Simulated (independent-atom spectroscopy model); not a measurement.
# GdCo2B2C: spectra and optical constants from atomic data

What would one expect for GdCo2B2C? Wanted: its core-loss edges, its X-ray refractive index, its electron mean free paths and its thin-foil X-ray spectrum.

Method: independent atoms, textbook formulas over atomic cross sections; no chemical shifts or fine structure; level and line energies, yields and scattering factors come from tables; computed with independent-atom spectroscopy model, version 2.

## Step 1: What is given

```
formula          : GdCo2B2C
density          : 7.867 g/cm³ (from a DFT-relaxed cell)
molar mass       : 308.75 g/mol
atoms per volume : 92.1 per nm³
```

| element | atoms (%) | mass (%) |
| --- | --- | --- |
| Gd | 16.7 | 50.9 |
| Co | 33.3 | 38.2 |
| B | 33.3 | 7.0 |
| C | 16.7 | 3.9 |

## Step 2: Energy-loss signals

Model: core-loss signal of a thin specimen = atoms x partial cross section (first Born, Dirac-Hartree-Slater continuum), each subshell from its own tabulated edge; single scattering, no white lines; K, p, d and f edges from 35 to 3200 eV, the lower partner alone where a pair is split widely.

The inputs of this calculation:

```json
{
  "elements": ["Gd", "Co", "B", "C"],
  "counts": [1, 2, 2, 1],
  "density": 7.867,
  "beam_energy": 200,
  "collection_angle": 50,
  "window": 200
}
```

Units: density in g/cm³, beam_energy in keV, collection_angle in mrad, window in eV.

## Step 3: Optical constants in the X-ray range

Model: refractive index n = 1 - delta + i beta from Henke atomic scattering factors, independent atoms (rough under about 100 eV); 1/e length of the intensity, critical angle sqrt(2 delta) where beta is under 0.3 delta.

The inputs of this calculation:

```json
{
  "elements": ["Gd", "Co", "B", "C"],
  "counts": [1, 2, 2, 1],
  "density": 7.867,
  "photon_energy": [91.84, 183.3, 275.0, 277.0, 290.0, 307.0, 1300.0, 1486.7, 1740.0, 5414.7]
}
```

Units: density in g/cm³, photon_energy in eV.

## Step 4: Electron mean free paths

Model: electron mean free paths: inelastic by TPP-2M with the stated gap parameter, elastic and transport from Dirac partial-wave cross sections of free atoms, attenuation length as the inelastic path times 1 - 0.738 albedo.

The inputs of this calculation:

```json
{
  "elements": ["Gd", "Co", "B", "C"],
  "counts": [1, 2, 2, 1],
  "density": 7.867,
  "electron_energy": [200.0, 300.0, 309.0, 358.0, 1400.0, 2000.0, 3000.0, 10000.0],
  "valence_electrons": 37,
  "tpp_gap_parameter": 0.0
}
```

Units: density in g/cm³, electron_energy in eV, tpp_gap_parameter in eV.

## Step 5: X-ray lines from a thin foil

Model: thin-foil X-ray emission: photons = atoms x relativistic binary-encounter-Bethe cross section (averaged denominator) with Coster-Kronig feeding x tabulated yield and branching; no absorption or detector response; main K, L (from Ca) and M (from Gd) lines over 0.5 percent, close pairs merged.

The inputs of this calculation:

```json
{
  "elements": ["Gd", "Co", "B", "C"],
  "counts": [1, 2, 2, 1],
  "density": 7.867,
  "beam_energy": 200.0,
  "range_end": 10
}
```

Units: density in g/cm³, beam_energy in keV, range_end in keV.

What does the calculation give? Wanted: strongest loss edge; free-electron plasmon energy; strongest thin-foil line.

The runs gave:

| quantity | value |
| --- | --- |
| strongest loss edge | Co M23, 58.90 eV |
| δ, β at 5414.7 eV | 4.56e-05, 2.97e-06 |
| 1/e length at 5414.7 eV | 6.13 μm |
| critical angle there | 0.547° |
| inelastic path at 1400 eV | 2.14 nm |
| attenuation length there | 1.77 nm |
| free-electron plasmon energy | 28.0 eV |
| strongest thin-foil line | Co Kα1+2, 6.925 keV |

In words: In the loss spectrum the strongest is Co M23 at 58.90 eV; Co gives 60 % of the summed signal with 33 % of the atoms. Gd N23 and C K lie only 13 eV apart and may overlap. An edge falls between 277.0 and 290.0 eV, where β grows with energy instead of falling. Three attenuation lengths at 1400 eV make 5.3 nm, the depth that gives 95 % of the signal at normal exit. Above that the inelastic path grows about as energy to the power 0.81. With the gap parameter at zero the paths are too short if the compound is an insulator. In the thin-foil spectrum the strongest is Co Kα1+2 at 6.925 keV; Co gives 56 % of the summed signal with 33 % of the atoms. Co Lα1+2 follows closely at 83 %. B Kα1+2 and C Kα1+2 lie only 94 eV apart and may overlap, as may others. These are estimates from free-atom data; close to edges a real sample differs.
